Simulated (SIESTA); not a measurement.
# MoPd in SIESTA: the effect of strain zz

The system is MoPd.

```xyz
2
Lattice="1.3877 0.8012 4.4590 -1.3877 0.8012 4.4590 0.0000 -1.6023 4.4590" Properties=species:S:1:pos:R:3 pbc="T T T"
Pd    0.0000    0.0000    6.6885
Mo    0.0000    0.0000    0.0000
```

The cell comes from a database or a generator and needn't be the stable form of this composition.

The cell isn't the ideal one: cell strained along z.

Alike in all runs:

| Quantity | Value |
| --- | --- |
| Program | SIESTA 5.4.2 |
| Task | single point |
| Functional | PBE |
| Potentials or basis | PseudoDojo 0.4 standard (PBE files) |
| Basis | DZP (energy shift 0.003 Ry; two zetas on semicore shells) |
| Grid cutoff | 800 Ry |
| Energy shift | 0.003 Ry |
| k mesh | 11 × 11 × 11 |
| Occupations | fermi-dirac, width 0.05 eV |
| Spin | no spin polarisation |

Task: One run gave: pressure -3.9 GPa. Which strain zz did it use?
A. 0.01
B. -0.01
C. 0
D. -0.04
E. 0.02

Result: E.

```csv
strain zz,pressure (GPa)
-0.04,10.3
-0.02,4.8
-0.01,2.3
0,0.0
0.01,-2.0
0.02,-3.9
0.04,-7.2
```

Caveats: the basis of atomic orbitals isn't converged, which shifts pressures, moduli and gaps.

Run times: 7 timed runs behind this (PBE single point; inputs of 2 atoms) took 4.4 to 6.6 min of wall time each (median 4.9 min), on one thread of Intel Xeon 6975P-C (Granite Rapids). The hosts were shared with other jobs.
